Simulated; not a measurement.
**AlGeF (triplet): correlated methods under varied settings at distance Al2–Ge3 = 6.593 Å**

What do other methods and options give for AlGeF (triplet) at this geometry, and how long do they take?

Program: an electronic-structure code, Gaussian basis. Level of theory: the settings change from run to run. These are calculated values, not measurements.

36 further runs of the same task are left out: 11 for a known fault of the program, 18 that didn't finish, 7 set aside as unsound or not needed.

## 1. What is computed

The geometry derives from a PBE0/def2-TZVP stationary point (not a proven minimum). One bond is set to the value named and the two fragments are kept rigid. No spin-orbit coupling is included. The filled d shell of Ge may be among the frozen orbitals whatever the setting's name suggests; the logs give the count.

3 atoms, charge 0, spin multiplicity 3.

Atoms are counted from 1 here; the program's logs count them from 0.

Bond lengths: F1–Al2 1.648 Å.

## 2. MP2 on UHF/STO-3G

File in.yaml:

```yaml
crystal:
  periodic: [false, false, false]
  atoms:
    - {symbol: F, position_ang: [0.000000, 0.000000, -3.296467]}
    - {symbol: Al, position_ang: [0.000000, 0.000000, -1.648267]}
    - {symbol: Ge, position_ang: [0.000000, 0.000000, 4.944733]}
basis:
  gaussian: {orbitals: STO-3G}
magnetization: {spin_polarized: true, initial_magnetization: 2}
correlation: {method: mp2, electrons: outside_noble_gas}
```

On the command line:

```sh
> dft run in.yaml --threads 1 --pin off --events-out ev --progress --plain --max-ram 2393MiB
```

Output:

```text
Functional definition: HF
  name "HF"
  cite "Fock, Z. Phys. 61, 126 (1930) doi:10.1007/BF01340294"
  parent pbe
  exchange = exact_x
  correlation = 0
330 factors; integrals over basis functions are off by at most 2.6e-5 eV
mean field evaluation 1: about -64997.4940 eV, gradient 1.3e1 eV
mean field evaluation 2: about -64997.5161 eV, gradient 1.3e1 eV
mean field evaluation 4: about -64999.2319 eV, gradient 7.4e-1 eV
mean field evaluation 8: about -64999.2427 eV, gradient 1.5e-2 eV
mean field evaluation 16: about -64999.2429 eV, gradient 3.5e-2 eV
mean field evaluation 32: about -64999.2427 eV, gradient 9.6e-4 eV
mean field evaluation 64: about -64999.2445 eV, gradient 2.2e-6 eV
mean field -64999.24450773 eV, -2388.6781775888 hartree, gradient 2.2e-6 eV, S^2 2.000002; 7 other end points of the search recorded, 0 dependent functions left out
20 core orbitals not correlated, not the lowest: weight in the atoms' cores, before any rotation towards them, 0.996 or more for the frozen orbitals, at most 0.004 for the correlated occupied ones
reference -64999.24450773 eV, -2388.6781775888 hartree; 8, 6 occupied and 4, 6 virtual orbitals, 330 factors
second order -1.38153349 eV of doubles, -0.00000000 eV of singles
Total energy: -65000.62604122 eV, -2388.7289480082 hartree
```

Wall time 1.5 s (1 thread of Intel Xeon Platinum 8488C, shared host).

From the report: ⟨S²⟩ of the determinant 2.000 (pure triplet: 2.00).

## 3. NEVPT4(SD)(10,8)/STO-3G

Changes to in.yaml since step 2:

```diff
@@ -8,3 +8,4 @@
   gaussian: {orbitals: STO-3G}
-magnetization: {spin_polarized: true, initial_magnetization: 2}
-correlation: {method: mp2, electrons: outside_noble_gas}
+magnetization: {spin_polarized: false, initial_magnetization: 2}
+correlation: {method: fic_nevpt4_sd, electrons: outside_noble_gas, active_space: {window: {electrons: 10, orbitals: 8}}}
+scf: {lower_state_search: light}
```

The command is unchanged.

Output, shortened:

```text
Functional definition: HF
  name "HF"
  cite "Fock, Z. Phys. 61, 126 (1930) doi:10.1007/BF01340294"
  parent pbe
[...]
330 factors; integrals over basis functions are off by at most 2.6e-5 eV
[...]
mean field -64999.24441541 eV, -2388.6781741961 hartree, gradient 2.5e-6 eV, S^2 2.000000; 9 other end points of the search recorded, 0 dependent functions left out
reference -64999.24441541 eV, -2388.6781741961 hartree; 28, 26 occupied and 4, 6 virtual orbitals, 330 factors
state -65000.22694355 eV, -2388.7142814393 hartree
state -65000.22694355 eV, -2388.7142814393 hartree; corrected -65001.11981930 eV, -2388.7470940179 hartree
state -65000.05129369 eV, -2388.7078264259 hartree
state -65000.05129369 eV, -2388.7078264259 hartree; corrected -65001.14975478 eV, -2388.7481941264 hartree
state -65000.05129369 eV, -2388.7078264259 hartree; corrected -65001.14975478 eV, -2388.7481941264 hartree
state -64999.96451203 eV, -2388.7046372589 hartree
state -64999.96451203 eV, -2388.7046372589 hartree; corrected -65001.05671402 eV, -2388.7447749416 hartree
state -65000.05129369 eV, -2388.7078264259 hartree; corrected -65001.14975478 eV, -2388.7481941264 hartree
WARN: 1 active orbitals are nearly empty or full. The corrections depend on them more than the energy does, and are more stable in an active space without them
WARN: the results are in doubt because another end's mean lies 0.176 eV lower, and its corrected mean 0.030 eV higher
Total energy: -65001.14975478 eV, -2388.7481941264 hartree
In doubt: another end's mean lies 0.176 eV lower, and its corrected mean 0.030 eV higher
```

Wall time 16 s (1 thread of Intel Xeon Platinum 8488C, shared host).

From the report: 770 determinants; active occupations 2.00, 1.99, 1.99, 1.93, 1.00, 1.00, 0.04, 0.04. Mind the lines of doubt at the end of the log.

## 4. MP2 on UHF/6-31G*

File in.yaml:

```yaml
crystal:
  periodic: [false, false, false]
  atoms:
    - {symbol: F, position_ang: [0.000000, 0.000000, -3.296467]}
    - {symbol: Al, position_ang: [0.000000, 0.000000, -1.648267]}
    - {symbol: Ge, position_ang: [0.000000, 0.000000, 4.944733]}
basis:
  gaussian: {orbitals: "6-31G*"}
magnetization: {spin_polarized: true, initial_magnetization: 2}
hamiltonian: {pseudopotentials: {relativity: scalar}}
correlation: {method: mp2, electrons: outside_noble_gas}
scf: {lower_state_search: off}
output: {forces: true}
```

The command is unchanged.

Output, shortened:

```text
Functional definition: HF
  name "HF"
  cite "Fock, Z. Phys. 61, 126 (1930) doi:10.1007/BF01340294"
  parent pbe
[...]
599 factors; integrals over basis functions are off by at most 7.8e-4 eV
[...]
mean field -66241.41472453 eV, -2434.3270910830 hartree, gradient 7.6e-10 eV, S^2 2.007907; 1 other end points of the search recorded, 0 dependent functions left out
20 core orbitals not correlated: weight in the atoms' cores, before any rotation towards them, 1.000 or more for the frozen orbitals, at most 0.000 for the correlated occupied ones
reference -66241.41472453 eV, -2434.3270910830 hartree; 8, 6 occupied and 41, 43 virtual orbitals, 599 factors
second order -7.05560886 eV of doubles, -0.00000000 eV of singles
[...]
Total energy: -66248.47033339 eV, -2434.5863799262 hartree
Relativity: scalar
Atom 0 at     0.000000     0.000000    -3.296467 Å, force    -0.000000     0.000000    -0.627185 eV/Å
Atom 1 at     0.000000     0.000000    -1.648267 Å, force     0.000000    -0.000000     0.633045 eV/Å
Atom 2 at     0.000000     0.000000     4.944733 Å, force    -0.000000     0.000000    -0.005860 eV/Å
Dipole moment:    -0.000000    -0.000000     0.193773 e Å
Checks for a lower state left out: starts, cluster_reference, orbital_swaps, neighbouring_geometries, increment
```

It took 5.5 s on 1 thread of Intel Xeon Platinum 8488C, shared host.

From the report: ⟨S²⟩ of the determinant 2.008 (pure triplet: 2.00).

## 5. NEVPT2(4,7)/cc-pVDZ

File in.yaml:

```yaml
crystal:
  periodic: [false, false, false]
  atoms:
    - {symbol: F, position_ang: [0.000000, 0.000000, -3.296467]}
    - {symbol: Al, position_ang: [0.000000, 0.000000, -1.648267]}
    - {symbol: Ge, position_ang: [0.000000, 0.000000, 4.944733]}
basis:
  gaussian: {orbitals: cc-pVDZ, fitting: {mean_field: def2-universal-jkfit}}
magnetization: {spin_polarized: false, initial_magnetization: 2}
correlation: {method: sc_nevpt2, electrons: outside_noble_gas, active_space: {window: {electrons: 4, orbitals: 7}, states: [{multiplicity: 3, weights: [0.5, 0.5]}]}}
scf: {lower_state_search: off}
output: {forces: true}
```

The command is unchanged.

Output, shortened:

```text
Functional definition: HF
  name "HF"
  cite "Fock, Z. Phys. 61, 126 (1930) doi:10.1007/BF01340294"
  parent pbe
[...]
471 factors; integrals over basis functions are off by at most 1.9e-1 eV
[...]
mean field -65762.04006264 eV, -2416.7103971902 hartree, gradient 7.3e-7 eV, S^2 2.000000; 0 other end points of the search recorded, 0 dependent functions left out
reference -65762.04006264 eV, -2416.7103971902 hartree; 28, 26 occupied and 31, 33 virtual orbitals, 471 factors
state -65762.97600811 eV, -2416.7447925519 hartree
state -65762.97591311 eV, -2416.7447890606 hartree
state -65762.97600811 eV, -2416.7447925519 hartree; corrected -65769.92879782 eV, -2417.0003028611 hartree
state -65762.97591311 eV, -2416.7447890606 hartree; corrected -65769.92843413 eV, -2417.0002894957 hartree
[...]
Total energy: -65769.92861598 eV, -2417.0002961784 hartree
Atom 0 at     0.000000     0.000000    -3.296467 Å, force     0.000000     0.000000    -1.822561 eV/Å
Atom 1 at     0.000000     0.000000    -1.648267 Å, force    -0.000000    -0.000000     1.825261 eV/Å
Atom 2 at     0.000000     0.000000     4.944733 Å, force     0.000000     0.000000    -0.002700 eV/Å
Dipole moment:    -0.000000     0.000000     0.277055 e Å
Checks for a lower state left out: stability, starts, cluster_reference, orbital_swaps, neighbouring_geometries, increment
```

It took 3.2 s on 1 thread of Intel Xeon Platinum 8488C, shared host.

From the report: 112 determinants; active occupations (of the averaged states) 1.88, 1.00, 0.50, 0.50, 0.05, 0.05, 0.01.

## 6. CCSD on ROHF/cc-pVDZ

File in.yaml:

```yaml
crystal:
  periodic: [false, false, false]
  atoms:
    - {symbol: F, position_ang: [0.000000, 0.000000, -3.296467]}
    - {symbol: Al, position_ang: [0.000000, 0.000000, -1.648267]}
    - {symbol: Ge, position_ang: [0.000000, 0.000000, 4.944733]}
basis:
  gaussian: {orbitals: cc-pVDZ}
magnetization: {spin_polarized: false, initial_magnetization: 2}
correlation: {method: ccsd, electrons: outside_noble_gas}
accuracy: high
scf: {omitted_lower_state_checks: [cluster_reference]}
```

Launched as before.

Output, shortened:

```text
Functional definition: HF
  name "HF"
  cite "Fock, Z. Phys. 61, 126 (1930) doi:10.1007/BF01340294"
  parent pbe
[...]
1044 factors; integrals over basis functions are off by at most 4.4e-9 eV
[...]
mean field -65762.04548716 eV, -2416.7105965376 hartree, gradient 1.9e-8 eV, S^2 2.000000; 7 other end points of the search recorded, 0 dependent functions left out
20 core orbitals not correlated: weight in the atoms' cores, before any rotation towards them, 1.000 or more for the frozen orbitals, at most 0.000 for the correlated occupied ones
reference -65762.04548716 eV, -2416.7105965376 hartree; 8, 6 occupied and 31, 33 virtual orbitals, 1044 factors
second order -7.51231780 eV of doubles, -0.05278463 eV of singles
cycle   1  -7.94767746 eV  change   -3.8e-1 eV  update   9.9e-2
[...]
cycle  23  -8.35788084 eV  change  -1.5e-11 eV  update  7.7e-10
Total energy: -65770.40336800 eV, -2417.0177429934 hartree
Checks for a lower state left out: cluster_reference
```

Wall time 7.5 s (1 thread of Intel Xeon Platinum 8488C, shared host).

From the report: correlation -8.3579 eV; T1 0.018; largest double amplitude 0.11.

## 7. CCSD(T) on ROHF/6-31G*

File in.yaml:

```yaml
crystal:
  periodic: [false, false, false]
  atoms:
    - {symbol: F, position_ang: [0.000000, 0.000000, -3.296467]}
    - {symbol: Al, position_ang: [0.000000, 0.000000, -1.648267]}
    - {symbol: Ge, position_ang: [0.000000, 0.000000, 4.944733]}
basis:
  gaussian: {orbitals: "6-31G*", fitting: {mean_field: def2-universal-jkfit}}
magnetization: {spin_polarized: false, initial_magnetization: 2}
correlation: {method: ccsd_t, electrons: outside_noble_gas}
output: {forces: true}
```

Launched as before.

Output, shortened:

```text
Functional definition: HF
  name "HF"
  cite "Fock, Z. Phys. 61, 126 (1930) doi:10.1007/BF01340294"
  parent pbe
[...]
471 factors; integrals over basis functions are off by at most 3.9e-2 eV
[...]
mean field -65754.73694071 eV, -2416.4420124097 hartree, gradient 4.9e-7 eV, S^2 2.000000; 8 other end points of the search recorded, 0 dependent functions left out
[...]
determinant -65754.73694071 eV, -2416.4420124097 hartree, with singles and doubles -65762.61805755 eV, -2416.7316381114 hartree
determinant -65754.73037700 eV, -2416.4417711978 hartree, with singles and doubles -65762.61511737 eV, -2416.7315300619 hartree
determinant -65754.73694071 eV, -2416.4420124097 hartree, with singles and doubles -65762.62138356 eV, -2416.7317603399 hartree
determinant -65754.73037700 eV, -2416.4417711978 hartree, with singles and doubles -65762.61836615 eV, -2416.7316494522 hartree
20 core orbitals not correlated: weight in the atoms' cores, before any rotation towards them, 1.000 or more for the frozen orbitals, at most 0.000 for the correlated occupied ones
reference -65754.73694071 eV, -2416.4420124097 hartree; 8, 6 occupied and 41, 43 virtual orbitals, 471 factors
second order -7.08493624 eV of doubles, -0.05343746 eV of singles
cycle   1  -7.88444148 eV  change    1.4e-6 eV  update   2.7e-6
[...]
cycle   4  -7.88444177 eV  change   -4.9e-9 eV  update   2.8e-9
perturbative correction -0.13745815 eV, -0.0050514938 hartree
[...]
Total energy: -65762.75884064 eV, -2416.7368117945 hartree
Atom 0 at     0.000000     0.000000    -3.296467 Å, force    -0.000000    -0.000000    -0.649725 eV/Å
Atom 1 at     0.000000     0.000000    -1.648267 Å, force     0.000000     0.000000     0.654885 eV/Å
Atom 2 at     0.000000     0.000000     4.944733 Å, force     0.000000    -0.000000    -0.005159 eV/Å
Dipole moment:    -0.000000    -0.000000     0.218369 e Å
```

Wall time 29 s (1 thread of Intel Xeon Platinum 8488C, shared host).

From the report: correlation -8.0219 eV; T1 0.018; largest double amplitude 0.10.

## 8. NEVPT2(2,6)/6-31G

File in.yaml:

```yaml
crystal:
  periodic: [false, false, false]
  atoms:
    - {symbol: F, position_ang: [0.000000, 0.000000, -3.296467]}
    - {symbol: Al, position_ang: [0.000000, 0.000000, -1.648267]}
    - {symbol: Ge, position_ang: [0.000000, 0.000000, 4.944733]}
basis:
  gaussian: {orbitals: 6-31G}
magnetization: {spin_polarized: false, initial_magnetization: 2}
correlation: {method: sc_nevpt2, electrons: valence, active_space: {window: {electrons: 2, orbitals: 6}}}
```

Same command.

Output, shortened:

```text
Functional definition: HF
  name "HF"
  cite "Fock, Z. Phys. 61, 126 (1930) doi:10.1007/BF01340294"
  parent pbe
[...]
468 factors; integrals over basis functions are off by at most 6.1e-4 eV
[...]
mean field -65752.52216128 eV, -2416.3606207667 hartree, gradient 8.3e-7 eV, S^2 2.000000; 7 other end points of the search recorded, 0 dependent functions left out
reference -65752.52216128 eV, -2416.3606207667 hartree; 28, 26 occupied and 23, 25 virtual orbitals, 468 factors
state -65752.55281585 eV, -2416.3617473014 hartree
state -65752.55281585 eV, -2416.3617473014 hartree; corrected -65761.32452441 eV, -2416.6841016453 hartree
WARN: 2 active orbitals are nearly empty or full. The corrections depend on them more than the energy does, and are more stable in an active space without them
Total energy: -65761.32452441 eV, -2416.6841016453 hartree
```

Run time: 18 s. Hardware: 1 thread of Intel Xeon Platinum 8488C, shared host.

From the report: 10 determinants; active occupations 1.00, 1.00, 0.00, 0.00, 0.00, 0.00. The report marks this result as in doubt.

## 9. NEVPT2(4,5)/cc-pVDZ

File in.yaml:

```yaml
crystal:
  periodic: [false, false, false]
  atoms:
    - {symbol: F, position_ang: [0.000000, 0.000000, -3.296467]}
    - {symbol: Al, position_ang: [0.000000, 0.000000, -1.648267]}
    - {symbol: Ge, position_ang: [0.000000, 0.000000, 4.944733]}
basis:
  gaussian: {orbitals: cc-pVDZ, point_charges: [{charge: 0.50, position_ang: [2.919, 0.492, 0.241]}]}
magnetization: {spin_polarized: false, initial_magnetization: 2}
hamiltonian: {pseudopotentials: {relativity: none}}
correlation: {method: sc_nevpt2, electrons: outside_noble_gas, active_space: {window: {electrons: 4, orbitals: 5}}}
output: {forces: true}
```

The command is unchanged.

Output, shortened:

```text
Functional definition: HF
  name "HF"
  cite "Fock, Z. Phys. 61, 126 (1930) doi:10.1007/BF01340294"
  parent pbe
[...]
640 factors; integrals over basis functions are off by at most 8.8e-4 eV
[...]
mean field -65762.07204551 eV, -2416.7115725392 hartree, gradient 6.3e-10 eV, S^2 2.000000; 9 other end points of the search recorded, 0 dependent functions left out
reference -65762.07204551 eV, -2416.7115725392 hartree; 28, 26 occupied and 31, 33 virtual orbitals, 640 factors
state -65762.85611752 eV, -2416.7403866541 hartree
state -65762.85611752 eV, -2416.7403866541 hartree; corrected -65769.85483290 eV, -2416.9975847002 hartree
[...]
WARN: the results are in doubt because close orbitals or states may skew the forces
Total energy: -65769.85483290 eV, -2416.9975847002 hartree
Atom 0 at     0.000000     0.000000    -3.296467 Å, force    -0.066646    -0.011233    -1.579025 eV/Å
Atom 1 at     0.000000     0.000000    -1.648267 Å, force     0.125586     0.021168     1.582069 eV/Å
Atom 2 at     0.000000     0.000000     4.944733 Å, force     0.007809     0.001316    -0.015111 eV/Å
Dipole moment:    -0.226396    -0.038153     0.227909 e Å
In doubt: close orbitals or states may skew the forces
```

Wall time 12 s (1 thread of Intel Xeon Platinum 8488C, shared host).

From the report: 100 determinants; active occupations 1.89, 1.00, 1.00, 0.06, 0.05. Mind the lines of doubt at the end of the log.

## 10. CCSD on UHF/cc-pVDZ

File in.yaml:

```yaml
crystal:
  periodic: [false, false, false]
  atoms:
    - {symbol: F, position_ang: [0.000000, 0.000000, -3.296467]}
    - {symbol: Al, position_ang: [0.000000, 0.000000, -1.648267]}
    - {symbol: Ge, position_ang: [0.000000, 0.000000, 4.944733]}
basis:
  gaussian: {orbitals: cc-pVDZ}
magnetization: {spin_polarized: true, initial_magnetization: 2}
correlation: {method: ccsd, electrons: outside_noble_gas}
accuracy: high
```

The command is unchanged.

Output, shortened:

```text
Functional definition: HF
  name "HF"
  cite "Fock, Z. Phys. 61, 126 (1930) doi:10.1007/BF01340294"
  parent pbe
[...]
1044 factors; integrals over basis functions are off by at most 4.4e-9 eV
[...]
mean field -65762.13858633 eV, -2416.7140178690 hartree, gradient 2.3e-8 eV, S^2 2.008892; 20 other end points of the search recorded, 0 dependent functions left out
determinant -65762.13858633 eV, -2416.7140178690 hartree, with singles and doubles -65770.41448461 eV, -2417.0181515214 hartree
determinant -65762.13559560 eV, -2416.7139079617 hartree, with singles and doubles -65770.41339722 eV, -2417.0181115604 hartree
determinant -65759.29697546 eV, -2416.6095905957 hartree, with singles and doubles -65766.68994600 eV, -2416.8812772518 hartree
determinant -65759.29656973 eV, -2416.6095756854 hartree, with singles and doubles -65766.68941119 eV, -2416.8812575980 hartree
[...]
determinant -65759.28013401 eV, -2416.6089716840 hartree, with singles and doubles -65766.67479309 eV, -2416.8807203926 hartree
determinant -65759.28008441 eV, -2416.6089698612 hartree, with singles and doubles -65766.67473888 eV, -2416.8807184005 hartree
determinant -65762.13858633 eV, -2416.7140178690 hartree, with singles and doubles -65770.41475946 eV, -2417.0181616218 hartree
determinant -65762.13559560 eV, -2416.7139079617 hartree, with singles and doubles -65770.41367045 eV, -2417.0181216015 hartree
20 core orbitals not correlated: weight in the atoms' cores, before any rotation towards them, 1.000 or more for the frozen orbitals, at most 0.000 for the correlated occupied ones
reference -65762.13858633 eV, -2416.7140178690 hartree; 8, 6 occupied and 31, 33 virtual orbitals, 1044 factors
second order -7.48459881 eV of doubles, -0.00000000 eV of singles
cycle   1  -8.27617445 eV  change   -1.3e-6 eV  update   3.0e-6
[...]
cycle  14  -8.27617612 eV  change   6.5e-11 eV  update  7.6e-10
Total energy: -65770.41476245 eV, -2417.0181617318 hartree
```

Run time: 43 s. Hardware: 1 thread of Intel Xeon Platinum 8488C, shared host.

From the report: ⟨S²⟩ of the determinant 2.009 (pure triplet: 2.00); correlation -8.2762 eV; T1 0.015; largest double amplitude 0.11.

## 11. The runs in one table

Where basis and cores are those of an earlier UCCSDT(Q)/cc-pVDZ run (-65770.5808 eV), and the state is the same kind, the miss against it is given. † marks a result that the program doubts.

| level | correlated | functions | energy (eV) | from UCCSDT(Q) (meV) | time |
| --- | --- | --- | --- | --- | --- |
| MP2 on UHF/STO-3G | outside noble gas | 32 | -65000.6260 |  | 1.5 s |
| NEVPT4(SD)(10,8)/STO-3G † | outside noble gas | 32 | -65001.1498 |  | 16 s |
| MP2 on UHF/6-31G* (relativity set) | outside noble gas | 69 | -66248.4703 |  | 5.5 s |
| NEVPT2(4,7)/cc-pVDZ (mean of several states) | outside noble gas | 59 | -65769.9286 |  | 3.2 s |
| CCSD on ROHF/cc-pVDZ | outside noble gas | 59 | -65770.4034 | 177.5 | 7.5 s |
| CCSD(T) on ROHF/6-31G* | outside noble gas | 69 | -65762.7588 |  | 29 s |
| NEVPT2(2,6)/6-31G † | valence | 51 | -65761.3245 |  | 18 s |
| NEVPT2(4,5)/cc-pVDZ (beside a point charge) † | outside noble gas | 59 | -65769.8548 |  | 12 s |
| CCSD on UHF/cc-pVDZ | outside noble gas | 59 | -65770.4148 | 166.1 | 43 s |

## 12. Results

| quantity | value |
| --- | --- |
| runs | 9 |
| quickest | MP2 on UHF/STO-3G, 1.5 s |
| slowest | CCSD on UHF/cc-pVDZ, 43 s |

Total energies in different bases, with other cores or another treatment of relativity can't be set against each other. CCSD on UHF/cc-pVDZ took 28 times as long as MP2 on UHF/STO-3G; the jobs differ in more than the method. Among the correlated runs with a miss given, it spans +166 to +177 meV.
